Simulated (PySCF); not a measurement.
# Me2Si(SMe)2: NMR shifts at several levels of theory

Aim: compute the NMR shifts of Me2Si(SMe)2 (`CS[Si](C)(C)SC`) at several levels, and see how far they spread and what each costs.

Computed with PySCF 2.14.0, with density-fitted response routines of our own, on a single molecule in the gas phase. Atoms are numbered from 0 throughout.

**What was measured.**

U. Herzog, Habilitationsschrift, TU Bergakademie Freiberg, 2002/2003 reports, for a solution: ²⁹Si shift of Si2 against TMS 28.14 ppm.

How close the calculation comes is told below.

### Step 1. Starting geometry

19 atoms, charge 0, multiplicity 1; geometry from: GFN2-xTB.

Bonds of the start (Å): C0–S1 1.82, S1–Si2 2.17, Si2–C3 1.90, Si2–C4 1.90, Si2–S5 2.17, S5–C6 1.82, C0–H7 1.08, C0–H8 1.09, C0–H9 1.09, C3–H10 1.08, C3–H11 1.09, C3–H12 1.09, C4–H13 1.09, C4–H14 1.09, C4–H15 1.08, C6–H16 1.08, C6–H17 1.09, C6–H18 1.09.

### Step 2. Geometry optimisation at PBE0-D3(BJ)/def2-SVP

What the job is given:

```
{"job": {"xc": "PBE0", "basis": "def2-SVP", "d3": "d3bj", "grid": 1, "kind": "geom"}, "charge": 0, "multiplicity": 1}
C      1.906024     0.647251     1.667183
S      1.134994     1.441049     0.219428
Si     0.049793    -0.248348    -0.611225
C      1.206886    -1.689346    -1.039223
C     -0.909864     0.438563    -2.096431
S     -1.278083    -1.011990     0.929752
C     -2.195248     0.505308     1.348315
H      2.271925     1.445120     2.304584
H      2.732272     0.024347     1.339479
H      1.166304     0.053438     2.195701
H      0.651190    -2.502787    -1.493271
H      1.696424    -2.082567    -0.153166
H      1.974773    -1.373806    -1.738505
H     -1.440275     1.350924    -1.839834
H     -1.634718    -0.286016    -2.453960
H     -0.236063     0.670944    -2.914318
H     -2.730754     0.302516     2.269626
H     -1.498131     1.325708     1.490689
H     -2.896871     0.735324     0.552792
```

Output:

```text
step   0  E = -1244.57622513  max force = 0.012669
step   1  E = -1244.57858577  max force = 0.004713
step   2  E = -1244.57891211  max force = 0.001891
step   3  E = -1244.57907317  max force = 0.000696
step   4  E = -1244.57910652  max force = 0.000801
step   5  E = -1244.57913702  max force = 0.000565
step   6  E = -1244.57915029  max force = 0.000567
step   7  E = -1244.57916363  max force = 0.000554
step   8  E = -1244.57917270  max force = 0.000363
optimisation converged
```

It took 2.6 min on 1 thread, shared host.

Along the way:

| step | energy from step 0 (eV) | largest force component (eV/Å) |
| --- | --- | --- |
| 0 | 0.0000 | 0.6515 |
| 1 | -0.0642 | 0.2424 |
| 2 | -0.0731 | 0.0972 |
| 3 | -0.0775 | 0.0358 |
| 4 | -0.0784 | 0.0412 |
| 5 | -0.0792 | 0.0291 |
| 6 | -0.0796 | 0.0292 |
| 7 | -0.0800 | 0.0285 |
| 8 | -0.0802 | 0.0187 |

Close pairs (by a distance rule), those that changed most:

| bond | before (Å) | after (Å) | change (Å) |
| --- | --- | --- | --- |
| Si2–C3 | 1.897 | 1.871 | -0.026 |
| Si2–C4 | 1.897 | 1.871 | -0.026 |
| Si2–S5 | 2.173 | 2.150 | -0.022 |
| S1–Si2 | 2.173 | 2.151 | -0.022 |
| C3–H10 | 1.085 | 1.101 | +0.017 |
| C4–H15 | 1.085 | 1.101 | +0.017 |
| C4–H14 | 1.085 | 1.101 | +0.015 |
| C3–H12 | 1.085 | 1.101 | +0.015 |

The next job starts from the end point, and lists it.

| at the end point | value |
| --- | --- |
| point group (found at 0.08 Å tolerance) | C2 |
| rotational constants (GHz, main isotopes) | 1.511, 1.199, 1.011 |
| dipole moment (D) | 0.31 |

### Step 3. NMR shieldings: B97-D/pcSseg-1

What the job is given:

```
{"job": {"kind": "nmr", "xc": "B97-D", "basis": "pcSseg-1", "pop": false}, "charge": 0, "multiplicity": 1}
C      1.779478     0.618601     1.835265
S      1.166911     1.396493     0.306462
Si     0.108311    -0.256652    -0.572715
C      1.210043    -1.734872    -0.889373
C     -0.637252     0.434828    -2.143441
S     -1.381589    -0.961000     0.808703
C     -2.334616     0.569984     1.062646
H      2.044264     1.426818     2.529771
H      2.672902     0.009140     1.640059
H      0.993199    -0.003615     2.287992
H      0.633353    -2.556483    -1.342408
H      1.655778    -2.106831     0.045447
H      2.025599    -1.457108    -1.574643
H     -1.269665     1.310085    -1.932428
H     -1.255924    -0.330528    -2.636829
H      0.155586     0.747806    -2.840934
H     -2.957035     0.422022     1.955013
H     -1.655396     1.418921     1.229477
H     -2.987756     0.778650     0.203813
```

Level: GIAO B97-D/pcSseg-1 NMR shielding, non-relativistic, gas phase.

Output:

```text
coarse grid: 16656 points
cycle   1  E = -1245.2793740063  dE =  2.158e-01  |g| = 6.555e-01  |ddm| = 3.929e+00
cycle   2  E = -1245.1803261269  dE =  9.905e-02  |g| = 8.948e-01  |ddm| = 1.554e+00
cycle   3  E = -1245.3962687524  dE = -2.159e-01  |g| = 7.588e-02  |ddm| = 8.942e-01
cycle   4  E = -1245.3977557148  dE = -1.487e-03  |g| = 2.943e-02  |ddm| = 1.415e-01
cycle   5  E = -1245.3979594071  dE = -2.037e-04  |g| = 8.276e-03  |ddm| = 3.884e-02
cycle   6  E = -1245.3979752515  dE = -1.584e-05  |g| = 2.871e-03  |ddm| = 9.001e-03
cycle   7  E = -1245.3979772855  dE = -2.034e-06  |g| = 6.620e-04  |ddm| = 3.486e-03
final grid: 144720 points
cycle   8  E = -1245.4329402243  dE = -8.216e-05  |g| = 1.512e-02  |ddm| = 3.749e-02
cycle   9  E = -1245.4328738113  dE =  6.641e-05  |g| = 2.041e-02  |ddm| = 3.247e-02
cycle  10  E = -1245.4329764667  dE = -1.027e-04  |g| = 2.951e-03  |ddm| = 2.391e-02
cycle  11  E = -1245.4329787546  dE = -2.288e-06  |g| = 4.191e-04  |ddm| = 3.363e-03
cycle  12  E = -1245.4329788001  dE = -4.546e-08  |g| = 8.763e-05  |ddm| = 5.286e-04
cycle  13  E = -1245.4329788019  dE = -1.797e-09  |g| = 2.759e-05  |ddm| = 1.111e-04
cycle  14  E = -1245.4329788021  dE = -1.862e-10  |g| = 1.102e-05  |ddm| = 4.967e-05
converged SCF energy = -1245.4329788021

GIAO shielding tensors (ppm)
atom      isotropic    diamagn.    paramagn.     s11        s22        s33       span
  0 C      164.190     250.372     -86.181    152.086    155.707    184.779     32.693
  1 S      656.821    1061.860    -405.039    555.766    579.418    835.278    279.513
  2 Si     304.113     882.798    -578.684    251.859    328.598    331.883     80.023
  3 C      178.684     254.642     -75.959    166.764    179.589    189.698     22.934
  4 C      178.727     254.670     -75.943    166.745    179.494    189.942     23.197
  5 S      655.889    1061.805    -405.917    554.073    580.681    832.912    278.839
  6 C      164.106     250.344     -86.238    152.033    155.760    184.524     32.491
  7 H       29.584      29.099       0.486     24.078     26.383     38.292     14.214
  8 H       29.459      30.453      -0.994     23.979     27.011     37.385     13.406
  9 H       29.021      31.939      -2.918     22.931     30.157     33.974     11.043
 10 H       31.084      30.554       0.530     26.540     28.955     37.757     11.217
 11 H       30.859      32.031      -1.172     26.429     30.027     36.122      9.693
 12 H       31.250      30.589       0.661     27.177     28.316     38.257     11.079
 13 H       30.847      32.102      -1.254     26.453     29.988     36.102      9.649
 14 H       31.241      30.597       0.643     27.136     28.355     38.231     11.096
 15 H       31.078      30.593       0.485     26.577     28.907     37.751     11.174
 16 H       29.594      29.031       0.563     24.075     26.392     38.314     14.239
 17 H       29.037      31.938      -2.901     22.919     30.043     34.149     11.230
 18 H       29.480      30.586      -1.107     23.987     27.187     37.265     13.278
```

It took 48 s on 1 thread, shared host.

The references, computed at this level on geometries of the same kind, shield at (ppm): ¹H TMS 31.41, ¹³C TMS 179.2, ²⁹Si TMS 347.2, ³³S CS2 497. Their shielding less the atom's gives the shift. The references are single molecules in the gas phase. Atoms listed in one row are averaged.

| atoms | environment | σ (ppm) | δ (ppm) | measured |
| --- | --- | --- | --- | --- |
| C0, C6 | methyl carbon bonded to S | 164.1 | 15.0 | – |
| C3, C4 | methyl carbon bonded to Si | 178.7 | 0.5 | – |
| H7, H8, H9, H16, H17, H18 | hydrogen on a methyl carbon bonded to S | 29.36 | 2.05 | – |
| H10, H11, H12, H13, H14, H15 | hydrogen on a methyl carbon bonded to Si | 31.06 | 0.35 | – |
| S1, S5 | sulfur bonded to C, Si | 656 | -159 | – |
| Si2 | silicon bonded to 2 C, 2 S | 304.1 | 43.1 | 28.1 |

Measured values: solution; U. Herzog, Habilitationsschrift, TU Bergakademie Freiberg, 2002/2003, against TMS.

### Step 4. Shielding tensors: wB97X-D/pcSseg-1

Settings changed since step 3:

```diff
@@ -1,2 +1,2 @@
-{"job": {"kind": "nmr", "xc": "B97-D", "basis": "pcSseg-1", "pop": false}, "charge": 0, "multiplicity": 1}
+{"job": {"kind": "nmr", "xc": "wB97X-D", "basis": "pcSseg-1", "pop": false}, "charge": 0, "multiplicity": 1}
 C      1.779478     0.618601     1.835265
```

Method: GIAO wB97X-D/pcSseg-1 NMR shielding, non-relativistic, gas phase.

Output:

```text
coarse grid: 16656 points
cycle   1  E = -1245.3905885447  dE =  4.561e-01  |g| = 3.801e-01  |ddm| = 3.778e+00
cycle   2  E = -1245.4199028630  dE = -2.931e-02  |g| = 2.669e-01  |ddm| = 7.855e-01
cycle   3  E = -1245.4363579449  dE = -1.646e-02  |g| = 3.039e-02  |ddm| = 2.942e-01
cycle   4  E = -1245.4366183602  dE = -2.604e-04  |g| = 9.695e-03  |ddm| = 4.439e-02
cycle   5  E = -1245.4366476290  dE = -2.927e-05  |g| = 3.543e-03  |ddm| = 1.675e-02
cycle   6  E = -1245.4366514978  dE = -3.869e-06  |g| = 8.177e-04  |ddm| = 4.877e-03
final grid: 144720 points
cycle   7  E = -1245.4887085033  dE = -1.916e-04  |g| = 5.544e-03  |ddm| = 4.053e-02
cycle   8  E = -1245.4887125842  dE = -4.081e-06  |g| = 3.461e-03  |ddm| = 7.618e-03
cycle   9  E = -1245.4887148791  dE = -2.295e-06  |g| = 5.980e-04  |ddm| = 2.996e-03
cycle  10  E = -1245.4887150095  dE = -1.304e-07  |g| = 2.000e-04  |ddm| = 1.004e-03
cycle  11  E = -1245.4887150220  dE = -1.250e-08  |g| = 4.669e-05  |ddm| = 3.557e-04
cycle  12  E = -1245.4887150228  dE = -8.306e-10  |g| = 1.739e-05  |ddm| = 9.799e-05
converged SCF energy = -1245.4887150228

GIAO shielding tensors (ppm)
atom      isotropic    diamagn.    paramagn.     s11        s22        s33       span
  0 C      172.263     251.039     -78.775    162.002    165.065    189.723     27.722
  1 S      689.772    1060.876    -371.105    588.464    614.271    866.581    278.118
  2 Si     310.007     881.221    -571.214    260.066    333.082    336.873     76.806
  3 C      184.099     256.420     -72.321    172.776    185.087    194.435     21.659
  4 C      184.137     256.441     -72.304    172.773    184.969    194.668     21.895
  5 S      688.893    1060.826    -371.933    586.671    615.680    864.329    277.659
  6 C      172.183     251.027     -78.844    161.963    165.116    189.472     27.509
  7 H       29.610      29.051       0.559     23.740     26.235     38.854     15.114
  8 H       29.564      30.367      -0.802     23.841     27.081     37.770     13.929
  9 H       29.186      31.647      -2.461     22.696     30.461     34.401     11.705
 10 H       31.066      30.527       0.538     26.261     28.716     38.220     11.959
 11 H       30.871      32.042      -1.171     26.144     29.924     36.545     10.401
 12 H       31.217      30.567       0.650     26.859     28.092     38.701     11.842
 13 H       30.863      32.113      -1.250     26.176     29.888     36.525     10.349
 14 H       31.211      30.573       0.638     26.825     28.130     38.676     11.851
 15 H       31.057      30.564       0.494     26.292     28.663     38.218     11.926
 16 H       29.617      28.994       0.624     23.728     26.240     38.883     15.155
 17 H       29.197      31.648      -2.450     22.689     30.342     34.561     11.871
 18 H       29.589      30.496      -0.907     23.846     27.279     37.643     13.797
```

Run time: 49 s. Hardware: 1 thread, shared host.

Key values: δ C0 12.3, C3 0.4, S1 -196, Si2 42.9, H7 1.92, H10 0.33 ppm (means over like atoms).

### Step 5. NMR shieldings: CAM-B3LYP/pcSseg-1

Settings changed since step 4:

```diff
@@ -1,2 +1,2 @@
-{"job": {"kind": "nmr", "xc": "wB97X-D", "basis": "pcSseg-1", "pop": false}, "charge": 0, "multiplicity": 1}
+{"job": {"kind": "nmr", "xc": "CAM-B3LYP", "basis": "pcSseg-1", "pop": false}, "charge": 0, "multiplicity": 1}
 C      1.779478     0.618601     1.835265
```

With the program's defaults for keys left out, this is: GIAO CAM-B3LYP/pcSseg-1 NMR shielding, non-relativistic, gas phase.

Output:

```text
coarse grid: 16656 points
cycle   1  E = -1245.3700891080  dE =  4.300e-01  |g| = 4.132e-01  |ddm| = 3.787e+00
cycle   2  E = -1245.3961357995  dE = -2.605e-02  |g| = 3.224e-01  |ddm| = 8.202e-01
cycle   3  E = -1245.4203542853  dE = -2.422e-02  |g| = 3.087e-02  |ddm| = 3.384e-01
cycle   4  E = -1245.4205993554  dE = -2.451e-04  |g| = 1.074e-02  |ddm| = 4.338e-02
cycle   5  E = -1245.4206319928  dE = -3.264e-05  |g| = 3.721e-03  |ddm| = 1.794e-02
cycle   6  E = -1245.4206354067  dE = -3.414e-06  |g| = 7.858e-04  |ddm| = 4.573e-03
final grid: 144720 points
cycle   7  E = -1245.4717794400  dE = -2.275e-05  |g| = 4.132e-03  |ddm| = 1.361e-02
cycle   8  E = -1245.4717800699  dE = -6.299e-07  |g| = 3.803e-03  |ddm| = 5.549e-03
cycle   9  E = -1245.4717835787  dE = -3.509e-06  |g| = 2.670e-04  |ddm| = 2.601e-03
cycle  10  E = -1245.4717835926  dE = -1.395e-08  |g| = 9.168e-05  |ddm| = 3.845e-04
cycle  11  E = -1245.4717835946  dE = -1.971e-09  |g| = 2.285e-05  |ddm| = 1.401e-04
cycle  12  E = -1245.4717835947  dE = -1.294e-10  |g| = 5.882e-06  |ddm| = 2.715e-05
converged SCF energy = -1245.4717835947

GIAO shielding tensors (ppm)
atom      isotropic    diamagn.    paramagn.     s11        s22        s33       span
  0 C      170.897     250.116     -79.219    160.578    163.416    188.698     28.120
  1 S      679.393    1060.877    -381.484    576.165    600.475    861.539    285.373
  2 Si     299.789     881.087    -581.298    248.299    323.566    327.502     79.203
  3 C      182.467     255.033     -72.566    170.562    183.435    193.405     22.843
  4 C      182.503     255.063     -72.559    170.556    183.312    193.642     23.086
  5 S      678.493    1060.828    -382.335    574.176    602.126    859.176    285.000
  6 C      170.801     250.102     -79.301    160.510    163.476    188.418     27.908
  7 H       29.578      29.027       0.551     23.735     26.274     38.725     14.991
  8 H       29.512      30.327      -0.816     23.798     27.080     37.657     13.859
  9 H       29.124      31.573      -2.449     22.663     30.418     34.291     11.628
 10 H       31.041      30.410       0.632     26.295     28.736     38.093     11.798
 11 H       30.832      31.914      -1.082     26.143     29.928     36.426     10.282
 12 H       31.194      30.447       0.747     26.898     28.093     38.590     11.692
 13 H       30.824      31.987      -1.163     26.175     29.891     36.405     10.230
 14 H       31.186      30.454       0.732     26.863     28.131     38.565     11.702
 15 H       31.034      30.449       0.585     26.326     28.685     38.089     11.763
 16 H       29.585      28.966       0.619     23.724     26.280     38.752     15.028
 17 H       29.136      31.577      -2.441     22.656     30.300     34.452     11.795
 18 H       29.536      30.455      -0.918     23.803     27.274     37.533     13.730
```

Wall time 53 s (1 thread, shared host).

This run: δ C0 11.6, C3 0.0, S1 -192, Si2 43.6, H7 1.92, H10 0.31 ppm (means over like atoms).

[end of part 1 of 2]
